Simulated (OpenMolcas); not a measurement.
# Pt⁴⁺ among point charges: CASSCF and CASPT2 levels and susceptibility, part 2 of 2

How does a field of 4 point charges split the states of Pt⁴⁺, and what χT follows?

OpenMolcas 26.06; ANO-RCC-VDZP, DKH2, active space 6 electrons in 5 orbitals (5d), orbitals: per spin and parity. Surroundings: 4 point charges of -2 e arranged as a tetrahedron (Td), 1.71 Å from the ion. Earlier steps stand in the parts before.

### 7 CASPT2: IPEA 0.25, imaginary shift 0.1 (closed shells correlated: 4f 5s 5p)

Contents of a.inp:

```
>>> COPY JOB001 $Project.JobIph
&CASPT2
Multistate=5 1 2 3 4 5
NoMult
Frozen=23
IPEA=0.25
Imaginary=0.1
MaxIter=60
WThr=0.0 0.3 0.05
PrWF=0.5
NoMix
>>> COPY JOB002 $Project.JobIph
&CASPT2
Multistate=45 1 2 3 4 5 6 7 8 9 10 11 12 13 14 15 16 17 18 19 20 21 22
23 24 25 26 27 28 29 30 31 32 33 34 35 36 37 38 39 40 41 42 43 44 45
NoMult
Frozen=23
IPEA=0.25
Imaginary=0.1
MaxIter=60
WThr=0.0 0.3 0.05
PrWF=0.5
NoMix
>>> COPY JOB003 $Project.JobIph
&CASPT2
Multistate=50 1 2 3 4 5 6 7 8 9 10 11 12 13 14 15 16 17 18 19 20 21 22
23 24 25 26 27 28 29 30 31 32 33 34 35 36 37 38 39 40 41 42 43 44 45 46
47 48 49 50
NoMult
Frozen=23
IPEA=0.25
Imaginary=0.1
MaxIter=60
WThr=0.0 0.3 0.05
PrWF=0.5
NoMix
```

What it wrote:

```text
Orbital specifications:
      -----------------------

      Symmetry species                           1
                                                 a
      Frozen orbitals                           23
      Inactive orbitals                         11
      Active orbitals                            5
      Secondary orbitals                        20
      Deleted orbitals                           0
      Number of basis functions                 59
Type of calculation                        SS-CASPT2
      Fock operator                              state-specific
      IPEA shift                                 0.25
      Real shift                                 0.00
      Imaginary shift                            0.10
      The input orbitals will be transformed to quasi-canonical
Reference energy:      -18402.3407282584
      E2 (Non-variational):      -0.2712581411
      Shift correction:          -0.0001210609
      E2 (Variational):          -0.2713792020
      Total energy:          -18402.6121074604
      Residual norm:              0.0000002296
      Reference weight:           0.95105
      Contributions to the CASPT2 correlation energy
      Active & Virtual Only:         -0.0707206404
      One Inactive Excited:          -0.1142880824
      Two Inactive Excited:          -0.0862494184
Reference energy:      -18402.3407282584
      E2 (Non-variational):      -0.2711853593
      Shift correction:          -0.0001174738
      E2 (Variational):          -0.2713028330
      Total energy:          -18402.6120310914
      Residual norm:              0.0000002299
      Reference weight:           0.95122
      Contributions to the CASPT2 correlation energy
      Active & Virtual Only:         -0.0706461745
      One Inactive Excited:          -0.1142896961
      Two Inactive Excited:          -0.0862494887
::    CASPT2 Root  1     Total energy: -18402.61210746
::    CASPT2 Root  2     Total energy: -18402.61203109
::    CASPT2 Root  3     Total energy: -18402.58429776
::    CASPT2 Root  4     Total energy: -18402.58376342
::    CASPT2 Root  5     Total energy: -18402.58429777
Orbital specifications:
      -----------------------

      Symmetry species                           1
                                                 a
      Frozen orbitals                           23
      Inactive orbitals                         11
      Active orbitals                            5
      Secondary orbitals                        20
      Deleted orbitals                           0
      Number of basis functions                 59
Type of calculation                        SS-CASPT2
      Fock operator                              state-specific
      IPEA shift                                 0.25
      Real shift                                 0.00
      Imaginary shift                            0.10
      The input orbitals will be transformed to quasi-canonical
Reference energy:      -18402.2704507991
      E2 (Non-variational):      -0.2739121506
      Shift correction:          -0.0001128876
      E2 (Variational):          -0.2740250382
      Total energy:          -18402.5444758373
      Residual norm:              0.0000000407
      Reference weight:           0.95143
      Contributions to the CASPT2 correlation energy
      Active & Virtual Only:         -0.0719407655
      One Inactive Excited:          -0.1150204512
      Two Inactive Excited:          -0.0869509338
Reference energy:      -18402.2704507991
      E2 (Non-variational):      -0.2740625290
      Shift correction:          -0.0001145714
      E2 (Variational):          -0.2741771005
      Total energy:          -18402.5446278996
      Residual norm:              0.0000000488
      Reference weight:           0.95130
      Contributions to the CASPT2 correlation energy
      Active & Virtual Only:         -0.0720289912
      One Inactive Excited:          -0.1150771458
      Two Inactive Excited:          -0.0869563920
::    CASPT2 Root  1     Total energy: -18402.54447584
::    CASPT2 Root  2     Total energy: -18402.54462790
::    CASPT2 Root  3     Total energy: -18402.54447701
::    CASPT2 Root  4     Total energy: -18402.52713464
::    CASPT2 Root  5     Total energy: -18402.52709287
::    CASPT2 Root  6     Total energy: -18402.52584615
::    CASPT2 Root  7     Total energy: -18402.52551127
::    CASPT2 Root  8     Total energy: -18402.52592931
::    CASPT2 Root  9     Total energy: -18402.52244684
::    CASPT2 Root 10     Total energy: -18402.52257791
::    CASPT2 Root 11     Total energy: -18402.52255887
::    CASPT2 Root 12     Total energy: -18402.51682363
::    CASPT2 Root 13     Total energy: -18402.51185245
::    CASPT2 Root 14     Total energy: -18402.49972301
::    CASPT2 Root 15     Total energy: -18402.49986552
::    CASPT2 Root 16     Total energy: -18402.49978258
::    CASPT2 Root 17     Total energy: -18402.50250832
::    CASPT2 Root 18     Total energy: -18402.50212104
::    CASPT2 Root 19     Total energy: -18402.49766840
::    CASPT2 Root 20     Total energy: -18402.49773194
::    CASPT2 Root 21     Total energy: -18402.49770079
::    CASPT2 Root 22     Total energy: -18402.49542559
::    CASPT2 Root 23     Total energy: -18402.49540382
::    CASPT2 Root 24     Total energy: -18402.49542366
::    CASPT2 Root 25     Total energy: -18402.48009460
::    CASPT2 Root 26     Total energy: -18402.48012249
::    CASPT2 Root 27     Total energy: -18402.48000965
::    CASPT2 Root 28     Total energy: -18402.47499872
::    CASPT2 Root 29     Total energy: -18402.47558493
::    CASPT2 Root 30     Total energy: -18402.47559980
Orbital specifications:
      -----------------------

      Symmetry species                           1
                                                 a
      Frozen orbitals                           23
      Inactive orbitals                         11
      Active orbitals                            5
      Secondary orbitals                        20
      Deleted orbitals                           0
      Number of basis functions                 59
Type of calculation                        SS-CASPT2
      Fock operator                              state-specific
      IPEA shift                                 0.25
      Real shift                                 0.00
      Imaginary shift                            0.10
      The input orbitals will be transformed to quasi-canonical
Reference energy:      -18402.2246464144
      E2 (Non-variational):      -0.2765815937
      Shift correction:          -0.0001166879
      E2 (Variational):          -0.2766982816
      Total energy:          -18402.5013446960
      Residual norm:              0.0000000463
      Reference weight:           0.95035
      Contributions to the CASPT2 correlation energy
      Active & Virtual Only:         -0.0717042654
      One Inactive Excited:          -0.1197512302
      Two Inactive Excited:          -0.0851260981
Reference energy:      -18402.2246464144
      E2 (Non-variational):      -0.2764524709
      Shift correction:          -0.0001173634
      E2 (Variational):          -0.2765698343
      Total energy:          -18402.5012162486
      Residual norm:              0.0000000492
      Reference weight:           0.95035
      Contributions to the CASPT2 correlation energy
      Active & Virtual Only:         -0.0716600353
      One Inactive Excited:          -0.1196972177
      Two Inactive Excited:          -0.0850952178
::    CASPT2 Root  1     Total energy: -18402.50134470
::    CASPT2 Root  2     Total energy: -18402.50121625
::    CASPT2 Root  3     Total energy: -18402.50208152
::    CASPT2 Root  4     Total energy: -18402.50224589
::    CASPT2 Root  5     Total energy: -18402.50195964
::    CASPT2 Root  6     Total energy: -18402.48445389
::    CASPT2 Root  7     Total energy: -18402.48720334
::    CASPT2 Root  8     Total energy: -18402.48669160
::    CASPT2 Root  9     Total energy: -18402.48669279
::    CASPT2 Root 10     Total energy: -18402.48814123
::    CASPT2 Root 11     Total energy: -18402.48063915
::    CASPT2 Root 12     Total energy: -18402.48056128
::    CASPT2 Root 13     Total energy: -18402.48069153
::    CASPT2 Root 14     Total energy: -18402.46859198
::    CASPT2 Root 15     Total energy: -18402.46920444
::    CASPT2 Root 16     Total energy: -18402.46023133
::    CASPT2 Root 17     Total energy: -18402.45979475
::    CASPT2 Root 18     Total energy: -18402.45994932
::    CASPT2 Root 19     Total energy: -18402.45866607
::    CASPT2 Root 20     Total energy: -18402.45862202
::    CASPT2 Root 21     Total energy: -18402.45496966
::    CASPT2 Root 22     Total energy: -18402.43965196
::    CASPT2 Root 23     Total energy: -18402.44009576
::    CASPT2 Root 24     Total energy: -18402.44017968
::    CASPT2 Root 25     Total energy: -18402.43560831
::    CASPT2 Root 26     Total energy: -18402.43558118
::    CASPT2 Root 27     Total energy: -18402.43610895
::    CASPT2 Root 28     Total energy: -18402.42142021
::    CASPT2 Root 29     Total energy: -18402.42444486
::    CASPT2 Root 30     Total energy: -18402.42441140
```

This run: 20 s of run time, 1 thread of Arm Neoverse V2, shared host.

SS-CASPT2: lowest energy less the reference's lowest, -0.2713 hartree; reference weights 0.939 to 0.951.

States without spin-orbit coupling:

```tsv
state	degeneracy	E (cm-1)	free-ion L (%)
5E	2	0	D (100)
5T2	3	6134	D (100)
3T1	3	14824	H (58)
3E	2	18646	H (94)
3T1	3	18942	H (41)
3T2	3	19652	H (51)
3A2	1	20904	F (100)
3A1	1	21995	G (100)
3E	2	24088	G (81)
1T2	3	24136	I (53)
1E	2	24315	I (82)
3T1	3	24642	H (74)
3T2	3	25101	H (44)
3T1	3	25602	G (57)
1A1	1	27199	G (43)
1T2	3	27480	I (54)
1A2	1	28008	I (99)
1T1	3	28847	I (52)
3T2	3	28969	G (77)
3E	2	29663	D (85)
3T1	3	29997	F (40)
3T2	3	30860	D (92)
1E	2	31422	G (78)
1T2	3	33377	I (87)
```

With spin-orbit coupling:

```csv
E (cm-1),Degeneracy,Label,2S+1
0,1,A1,5
300,2,E,5
370,3,T1,5
1200,3,T2,5
6260,1,A2,5
7440,3,T2,5
7800,2,E,5
10560,3,T2,5
10990,3,T1,5
13570,1,A1,5
13730,3,T1,5
15520,3,T2,3
17290,2,E,3
18370,3,T1,3
18540,1,A1,3
21630,2,E,3
22210,3,T2,3
22600,3,T1,3
22640,3,T2,3
23100,2,E,3
23240,3,T1,3
23250,1,A2,3
23650,1,A1,3
24000,3,T1,3
```

Powder χT (cm³ K/mol): 0.04 at 2 K, 0.09 at 5 K, 0.19 at 10 K, 0.37 at 20 K, 0.93 at 50 K, 1.88 at 100 K, 2.74 at 150 K, 3.32 at 200 K, 3.68 at 250 K, 3.92 at 300 K.

A ligand-field fit to the states below 45000 cm-1 gives 10Dq = -5882 cm-1, B = 733 cm-1 and C = 3610 cm-1 (C/B = 4.93), with a deviation of 421 cm-1.

### 8 The methods side by side

A. CASSCF
B. SS-CASPT2, IPEA 0.25, imaginary shift 0.1 (closed shells correlated: 4f 5s 5p)

```tsv
method	ground state	first state of that spin (cm-1)	first gap with spin-orbit (cm-1)	χT at 300 K
A	5E	5T2 6200	357.0	3.98
B	5E	5T2 6134	301.6	3.92
```

### 9 Results

What follows sums up all 2 parts.

| quantity | value |
| --- | --- |
| method | SS-CASPT2, IPEA 0.25, imaginary shift 0.1 (closed shells correlated: 4f 5s 5p) |
| spin-free ground state | 5E, 2-fold in its orbital part |
| first state of the same spin within the active space | 5T2 at 6130 cm⁻¹ |
| lowest level | 1-fold A1 |
| next level | 301.6 cm⁻¹ |
| χT at 300 K | 3.92 cm³ K/mol |
| effective moment at 300 K | 5.60 μB |

Cost by method:

```tsv
method	time of its own steps	time with the reference
A. CASSCF	22 s	22 s
B. SS-CASPT2, IPEA 0.25, imaginary shift 0.1, +4f 5s 5p	20 s	42 s
```

Times are of one thread on a shared host.

In words: The spin-free ground state (5E) comes to 100 % from free-ion D terms and keeps the highest spin of the shell. χT at 300 K is 3.92, against 3.01 cm³ K/mol for the spin alone, so orbital moment adds to it. An active space of the d shell alone favours high spin; real ions in strong fields can be low spin. A ligand-field fit to the states below 45000 cm-1 gives 10Dq = -5882 cm-1, B = 733 cm-1 and C = 3610 cm-1 (C/B = 4.93), with a deviation of 421 cm-1. CASPT2 does not keep the components of a term degenerate, and the means are used. An orbital doublet at a regular site is open to a Jahn-Teller distortion, which this geometry leaves out. The field of point charges can differ much from that of real complexes. This is an electrostatic model: the charges have no orbitals.
